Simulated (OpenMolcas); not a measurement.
**Pa³⁺ among point charges: CASSCF levels and susceptibility**

Aim: the splitting of the states of Pa³⁺ in the field of 4 point charges, its lowest levels with spin-orbit coupling and its magnetic susceptibility.

The numbers are computed with OpenMolcas 26.06 (state-averaged CASSCF, spin-orbit coupling by RASSI with atomic mean-field integrals), except any that are marked as measured or tabulated.

## 1. The system

| Quantity | Value |
| --- | --- |
| Species | Pa³⁺ (protactinium, Z = 91, 88 electrons) |
| Basis | ANO-RCC-VDZP [8s7p5d3f1g], 84 functions |
| Scalar Hamiltonian | DKH2, point nucleus |
| Inactive shells | 1s 2s 2p 3s 3p 3d 4s 4p 4d 4f 5s 5p 5d 6s 6p |
| Active space | 2 electrons in 7 orbitals (5f) |
| Some configurations of this space | 5f² |
| Orbitals | optimised for the highest spin of each parity, averaged over all roots |

The outer shells:

5f2
```
5f [↑ ][↑ ][  ][  ][  ][  ][  ]
```

The ion sits among 4 point charges of -0.5 e arranged as a tetrahedron (Td), 2.78 Å from the ion.

The work runs as a chain of OpenMolcas steps in one folder; each step below is one input file. Labels, J, g values, rates, χT and fits are worked out afterwards by a script from the matrices that RASSI stores.

## 2. One- and two-electron integrals

File a.inp:

```
&GATEWAY
Coord
1

Pa 0.0 0.0 0.0
Basis=ANO-RCC-VDZP
Group=NoSym
NoMove
AngMom=0.0 0.0 0.0
AMFI
XField
4 Angstrom 0
1.605034 1.605034 1.605034 -0.500000
1.605034 -1.605034 -1.605034 -0.500000
-1.605034 1.605034 -1.605034 -0.500000
-1.605034 -1.605034 1.605034 -0.500000
&SEWARD
```

Launch:

```console
> OMP_NUM_THREADS=1 MOLCAS_MEM=2252 MOLCAS_PROJECT=a pymolcas a.inp > a.log
```

Output:

```text
Basis set label: PA.ANO-RCC...8S7P5D3F1G.

      Electronic valence basis set:
      ------------------
      Associated Effective Charge  91.000000 au
      Associated Actual Charge     91.000000 au
      Nuclear Model: Point charge

      Shell  nPrim  nBasis  Cartesian Spherical Contaminant
         s      27       8        X
         p      24       7        X
         d      18       5                 X
         f      14       3                 X
         g       6       1                 X
                  Relativistic Douglas-Kroll-Hess integrals:
                    - DKH order of Hamiltonian: 2
                    - DKH order of Properties : 0
                  Atomic mean-field integrals
```

## 3. Reference wave functions, triplets, 21 roots

File a.inp:

```
&RASSCF
FileOrb=start.orb
Symmetry=1
Spin=3
nActEl=2 0 0
Inactive=43
Ras2=7
CIRoot=21 21 1
SDav=21
CIMx=300
Iter=120 100
PrWF=0.3
OrbListing=Nothing
MaxOrb=0
>>> COPY $Project.JobIph JOB001
```

start.orb holds the contracted functions of the basis, ordered by shell, or the orbitals of the step before.

Output, shortened:

```text
[...]
      Number of active orbitals                  7
[...]
      Spin quantum number                      1.0
[...]
      Active orbitals                            7
[...]
      Number of CSFs                            21
      Number of root(s) required                21
[...]
      Convergence after 15 iterations
[...]
      Natural orbitals and occupation numbers for root  1
      sym 1:   0.037591   0.037591  -0.000000   0.642653   0.642653   0.319756   0.319756
      Natural orbitals and occupation numbers for root  2
      sym 1:   0.326613   0.034795   0.638592  -0.000000   0.638592   0.034795   0.326613
      Natural orbitals and occupation numbers for root  3
      sym 1:   0.651638   0.052038   0.296324   0.651638  -0.000000   0.296324   0.052038
::    RASSCF root number  1 Total energy: -27177.63800762
::    RASSCF root number  2 Total energy: -27177.63800762
::    RASSCF root number  3 Total energy: -27177.63800762
[...]
::    RASSCF root number 18 Total energy: -27177.61902494
::    RASSCF root number 19 Total energy: -27177.55157829
::    RASSCF root number 20 Total energy: -27177.55157829
::    RASSCF root number 21 Total energy: -27177.55157829
```

## 4. Reference wave functions, singlets, 28 roots

File a.inp:

```
&RASSCF
FileOrb=start.orb
Symmetry=1
Spin=1
nActEl=2 0 0
Inactive=43
Ras2=7
CIRoot=28 28 1
SDav=28
CIMx=300
Iter=120 100
PrWF=0.3
OrbListing=Nothing
MaxOrb=0
CIOnly
>>> COPY $Project.JobIph JOB002
```

Output, shortened:

```text
[...]
      Number of active orbitals                  7
[...]
      Spin quantum number                      0.0
[...]
      Active orbitals                            7
[...]
      Number of CSFs                            28
      Number of root(s) required                28
[...]
      Natural orbitals and occupation numbers for root  1
      sym 1:   0.000003   0.032978   0.034964   0.810078   0.157471   0.150027   0.814480
      Natural orbitals and occupation numbers for root  2
      sym 1:   0.811765   0.019016   0.231205   0.762505   0.011876   0.163227   0.000406
      Natural orbitals and occupation numbers for root  3
      sym 1:   0.192325   0.015711   0.787848   0.015168   0.791528   0.000002   0.197417
::    RASSCF root number  1 Total energy: -27177.61562025
::    RASSCF root number  2 Total energy: -27177.61562025
::    RASSCF root number  3 Total energy: -27177.61562025
[...]
::    RASSCF root number 25 Total energy: -27177.55729733
::    RASSCF root number 26 Total energy: -27177.55729733
::    RASSCF root number 27 Total energy: -27177.55712322
::    RASSCF root number 28 Total energy: -27177.44108732
```

CIOnly: the orbitals of an earlier block are kept, and only the CI is solved.

## 5. RASSI: spin-orbit coupling between the states

File a.inp:

```
&RASSI
NrOfJobIphs=2 21 28
1 2 3 4 5 6 7 8 9 10 11 12 13 14 15 16 17 18 19 20 21
1 2 3 4 5 6 7 8 9 10 11 12 13 14 15 16 17 18 19 20 21 22 23 24 25 26 27
28
IphNames
JOB001
JOB002
EJob
SpinOrbit
DIPRint=1.0
SOCoupling=1000.0
Subsets=2
Property=9
'ANGMOM' 1 'ANGMOM' 2 'ANGMOM' 3 'MLTPL  1' 1 'MLTPL  1' 2 'MLTPL  1' 3
'AMFI' 1 'AMFI' 2 'AMFI' 3
SOProperty=3
'ANGMOM' 1 'ANGMOM' 2 'ANGMOM' 3
```

Launch:

```console
> OMP_NUM_THREADS=1 MOLCAS_MEM=2252 MOLCAS_PROJECT=a pymolcas a.inp > a.log
```

Output:

```text
SPIN-FREE ENERGIES:
  (Shifted by EMIN (a.u.) =     -27177.6380076236)

 SF State       Relative EMIN(au)   Rel lowest level(eV)    D:o, cm**(-1)      L_eff

     1             0.0000000000        0.0000000000              0.0000         5.0
     2             0.0000000000        0.0000000000              0.0000         5.0
     3             0.0000000000        0.0000000000              0.0000         5.0
     4             0.0000861445        0.0023441120             18.9065         5.0
     5             0.0000861445        0.0023441120             18.9065         5.0
     6             0.0006144076        0.0167188819            134.8469         5.0
     7             0.0006144076        0.0167188819            134.8469         5.0
     8             0.0006144076        0.0167188819            134.8469         5.0
     9             0.0007256659        0.0197463760            159.2653         5.0
    10             0.0007256659        0.0197463760            159.2653         5.0
    11             0.0007256659        0.0197463760            159.2653         5.0
    12             0.0184069119        0.5008775894           4039.8502         3.0
    13             0.0188273698        0.5123188305           4132.1300         3.0
    14             0.0188273698        0.5123188305           4132.1300         3.0
    15             0.0188273698        0.5123188305           4132.1300         3.0
    16             0.0189826886        0.5165452711           4166.2186         3.0
    17             0.0189826886        0.5165452711           4166.2186         3.0
    18             0.0189826886        0.5165452711           4166.2186         3.0
    22             0.0223873757        0.6091915283           4913.4610         4.0
    23             0.0223873757        0.6091915283           4913.4610         4.0
    24             0.0223873757        0.6091915283           4913.4610         4.0
    25             0.0225415555        0.6133869725           4947.2996         4.0
    26             0.0225415555        0.6133869725           4947.2996         4.0
    27             0.0227270666        0.6184349879           4988.0146         4.0
    28             0.0227270666        0.6184349879           4988.0146         4.0
    29             0.0227270666        0.6184349879           4988.0146         4.0
    30             0.0229787183        0.6252827802           5043.2457         4.0
    31             0.0655484512        1.7836642239          14386.2222         2.0
    32             0.0655484512        1.7836642239          14386.2222         2.0
    33             0.0666436242        1.8134654001          14626.5849         2.0
    34             0.0666436242        1.8134654001          14626.5849         2.0
    35             0.0666436242        1.8134654001          14626.5849         2.0
    36             0.0795908847        2.1657783051          17468.1801         6.0
    37             0.0795908847        2.1657783051          17468.1801         6.0
    38             0.0796119165        2.1663506092          17472.7960         6.0
    39             0.0796119165        2.1663506092          17472.7960         6.0
    40             0.0796119165        2.1663506092          17472.7960         6.0
    41             0.0796588855        2.1676287012          17483.1045         6.0
    42             0.0805524481        2.1919437795          17679.2189         6.0
    43             0.0805524481        2.1919437795          17679.2189         6.0
Eigenvalues of complex Hamiltonian:
   -----------------------------------
  (Shifted by EMIN (a.u.) =     -27177.6380076236)

 SO State       Relative EMIN(au)   Rel lowest level(eV)    D:o, cm**(-1)     J-value

     1            -0.0263748482        0.0000000000              0.0000         3.0
     2            -0.0263748482        0.0000000000              0.0000         3.2
     3            -0.0263748482        0.0000000000              0.0000         3.3
     4            -0.0259978572        0.0102584493             82.7400         2.9
     5            -0.0259978572        0.0102584494             82.7400         3.5
     6            -0.0258789352        0.0134944821            108.8403         3.0
     7            -0.0258789352        0.0134944820            108.8403         3.1
     8            -0.0258789351        0.0134944823            108.8403         3.4
     9            -0.0257224086        0.0177537865            143.1939         3.2
    10            -0.0035788439        0.6203108796           5003.1447         3.9
    11            -0.0035788439        0.6203108797           5003.1447         3.8
    12            -0.0035788439        0.6203108797           5003.1447         4.2
    13            -0.0035394695        0.6213823093           5011.7863         3.5
    14            -0.0035394696        0.6213823093           5011.7863         4.4
    15            -0.0032573570        0.6290589817           5073.7029         4.0
    16            -0.0032573570        0.6290589816           5073.7029         4.1
    17            -0.0032573571        0.6290589814           5073.7029         3.7
    18            -0.0031139380        0.6329616139           5105.1797         4.3
    19            -0.0031139380        0.6329616138           5105.1797         3.6
    20            -0.0031139380        0.6329616139           5105.1797         4.0
    21            -0.0011746332        0.6857327855           5530.8079         1.1
    22            -0.0011746332        0.6857327855           5530.8079         2.0
    23            -0.0011591884        0.6861530578           5534.1976         1.4
    24            -0.0011591884        0.6861530577           5534.1976         1.8
    25            -0.0011591884        0.6861530578           5534.1976         1.8
    26             0.0143068077        1.1070042536           8928.5914         3.0
    27             0.0143068077        1.1070042536           8928.5914         3.0
    28             0.0143068077        1.1070042536           8928.5914         3.5
    29             0.0145214771        1.1128457046           8975.7059         2.8
    30             0.0145214771        1.1128457046           8975.7059         3.5
    31             0.0145653753        1.1140402364           8985.3405         2.6
    32             0.0145653753        1.1140402364           8985.3405         3.1
    33             0.0145653753        1.1140402364           8985.3405         3.7
    34             0.0146625128        1.1166834824           9006.6597         3.2
    35             0.0150164173        1.1263137139           9084.3327         2.4
    36             0.0150616872        1.1275455712           9094.2683         2.5
    37             0.0150616872        1.1275455713           9094.2683         2.5
    38             0.0150616872        1.1275455711           9094.2683         2.5
    39             0.0151855827        1.1309169398           9121.4603         2.9
    40             0.0151855827        1.1309169397           9121.4603         2.2
    41             0.0151855828        1.1309169399           9121.4603         2.1
Weights of the five most important spin-orbit-free states for each spin-orbit state.

 SO State  Total energy (au)           Spin-free states, spin, and weights
 -------------------------------------------------------------------------------------------------------
    1        -0.026375       2 1.0  0.2536    3 1.0  0.2380    4 1.0  0.2098    5 1.0  0.1369    1 1.0  0.0723
    2        -0.026375       2 1.0  0.2773    5 1.0  0.1955    1 1.0  0.1812    4 1.0  0.1512    3 1.0  0.1054
    3        -0.026375       1 1.0  0.3104    3 1.0  0.2205    5 1.0  0.1876    4 1.0  0.1591   24 0.0  0.0724
    4        -0.025998       7 1.0  0.2927    8 1.0  0.1732    2 1.0  0.1473    3 1.0  0.0929    9 1.0  0.0691
    5        -0.025998       6 1.0  0.2935    8 1.0  0.1716    1 1.0  0.1516    3 1.0  0.0843   25 0.0  0.0566
    6        -0.025879       8 1.0  0.1926   10 1.0  0.1772    7 1.0  0.1681   11 1.0  0.0951    5 1.0  0.0844
    7        -0.025879      10 1.0  0.1762    6 1.0  0.1652    8 1.0  0.1330    7 1.0  0.0965    9 1.0  0.0956
    8        -0.025879       6 1.0  0.1955   11 1.0  0.1768    9 1.0  0.1767    7 1.0  0.1301    5 1.0  0.0843
    9        -0.025722       9 1.0  0.2975   11 1.0  0.2975   10 1.0  0.2975   30 0.0  0.0827    1 1.0  0.0062
   10        -0.003579       4 1.0  0.2993    5 1.0  0.1704    2 1.0  0.1693    3 1.0  0.1642    1 1.0  0.0538
   11        -0.003579       4 1.0  0.3156    3 1.0  0.1894    1 1.0  0.1566    5 1.0  0.1541    7 1.0  0.0533
   12        -0.003579       5 1.0  0.3800    1 1.0  0.1770    2 1.0  0.1767    4 1.0  0.0897    6 1.0  0.0458
```

These steps took 22 s in all on 1 thread, shared host.

Spin-free states, with their symmetry labels:

| state | degeneracy | E (cm-1) | free-ion L (%) |
| --- | --- | --- | --- |
| 3T1 | 3 | 0 | H (100) |
| 3E | 2 | 19 | H (100) |
| 3T2 | 3 | 135 | H (100) |
| 3T1 | 3 | 159 | H (100) |
| 3A2 | 1 | 4040 | F (100) |
| 3T2 | 3 | 4132 | F (100) |
| 3T1 | 3 | 4166 | F (100) |
| 1T2 | 3 | 4913 | G (100) |
| 1E | 2 | 4947 | G (100) |
| 1T1 | 3 | 4988 | G (100) |
| 1A1 | 1 | 5043 | G (100) |
| 1E | 2 | 14386 | D (100) |
| 1T2 | 3 | 14627 | D (100) |
| 1E | 2 | 17468 | I (100) |
| 1T2 | 3 | 17473 | I (100) |
| 1A2 | 1 | 17483 | I (100) |
| 1T2 | 3 | 17679 | I (100) |
| 1T1 | 3 | 17714 | I (100) |
| 1A1 | 1 | 17752 | I (100) |
| 3T1 | 3 | 18969 | P (100) |
| 1A1 | 1 | 43219 | S (100) |

With spin-orbit coupling:

```csv
E (cm-1),Degeneracy,Label,2S+1,J,abs mJ (%)
0.0,3,T2,3,3.99,3 (58)
82.7,2,E,3,3.99,2 (50)
108.8,3,T1,3,3.99,1 (58)
143.2,1,A1,3,3.99,0 (58)
5003,3,T1,3,4.99,3 (57)
5012,2,E,3,4.98,2 (50)
5074,3,T2,3,4.94,2 (33)
5105,3,T1,3,4.99,5 (35)
5531,2,E,3,2.02,2 (50)
5534,3,T2,3,2.12,1 (66)
8929,3,T2,3,3.95,3 (56)
8976,2,E,1,4.01,2 (50)
8985,3,T1,3,4.00,1 (57)
9007,1,A1,3,4.06,0 (57)
9084,1,A2,3,3.07,2 (99)
9094,3,T2,3,3.11,1 (40)
9121,3,T1,3,3.06,3 (41)
9607,1,A1,3,5.95,4 (86)
9620,3,T1,3,5.96,4 (33)
9631,3,T2,3,5.98,5 (42)
9728,1,A2,3,5.95,2 (69)
9733,3,T2,3,5.98,1 (52)
9735,2,E,3,5.99,0 (44)
14994,3,T2,3,4.00,3 (58)
```

Powder χT (cm³ K/mol): 1.06 at 2 K, 1.09 at 5 K, 1.14 at 10 K, 1.23 at 20 K, 1.45 at 50 K, 1.59 at 100 K, 1.64 at 150 K, 1.66 at 200 K, 1.67 at 250 K, 1.67 at 300 K.

Stevens parameters of the J = 4 multiplet, 143 cm⁻¹ wide (cm⁻¹): B40 = 4.488e-02, B44 = 2.244e-01, B60 = 2.211e-05, B64 = -4.643e-04.

Orbitals of the lowest block (energies include the constant potential of the surroundings):

| shell | space | energy (hartree) | mean occupation | ⟨r²⟩ (bohr²) |
| --- | --- | --- | --- | --- |
| 1s | inactive | -4149.9502 | 2.000 | 0.000241 |
| 2s | inactive | -780.5461 | 2.000 | 0.00396 |
| 2p | inactive | -657.2460 | 6.000 | 0.00350 |
| 3s | inactive | -199.7724 | 2.000 | 0.0258 |
| 3p | inactive | -164.7653 | 6.000 | 0.0273 |
| 3d | inactive | -131.2267 | 10.000 | 0.0230 |
| 4s | inactive | -52.5019 | 2.000 | 0.120 |
| 4p | inactive | -40.8063 | 6.000 | 0.138 |
| 4d | inactive | -27.9714 | 10.000 | 0.152 |
| 4f | inactive | -14.5163 | 14.000 | 0.153 |
| 5s | inactive | -12.4044 | 2.000 | 0.528 |
| 5p | inactive | -8.6918 | 6.000 | 0.661 |
| 5d | inactive | -4.3546 | 10.000 | 0.938 |
| 5f | RAS2 |  | 2.000 | 2.64 |
| 6s | inactive | -2.4623 | 2.000 | 2.62 |
| 6p | inactive | -1.4536 | 6.000 | 3.73 |

## 6. Summary of results

| quantity | value |
| --- | --- |
| method | CASSCF |
| spin-free ground state | 3T1, 3-fold in its orbital part |
| first state of the same spin within the active space | 3E at 18.9 cm⁻¹ |
| lowest level | 3-fold T2 |
| next level | 82.7 cm⁻¹ |
| χT at 300 K | 1.67 cm³ K/mol |
| effective moment at 300 K | 3.66 μB |

**Reading.** The spin-free ground state (3T1) comes to 100 % from free-ion H terms and keeps the highest spin of the shell. The singlets rest on orbitals optimised for another spin in at least one step, which raises them against the optimised states. Point charges carry no covalency, so the field is a model and not that of real ligands.
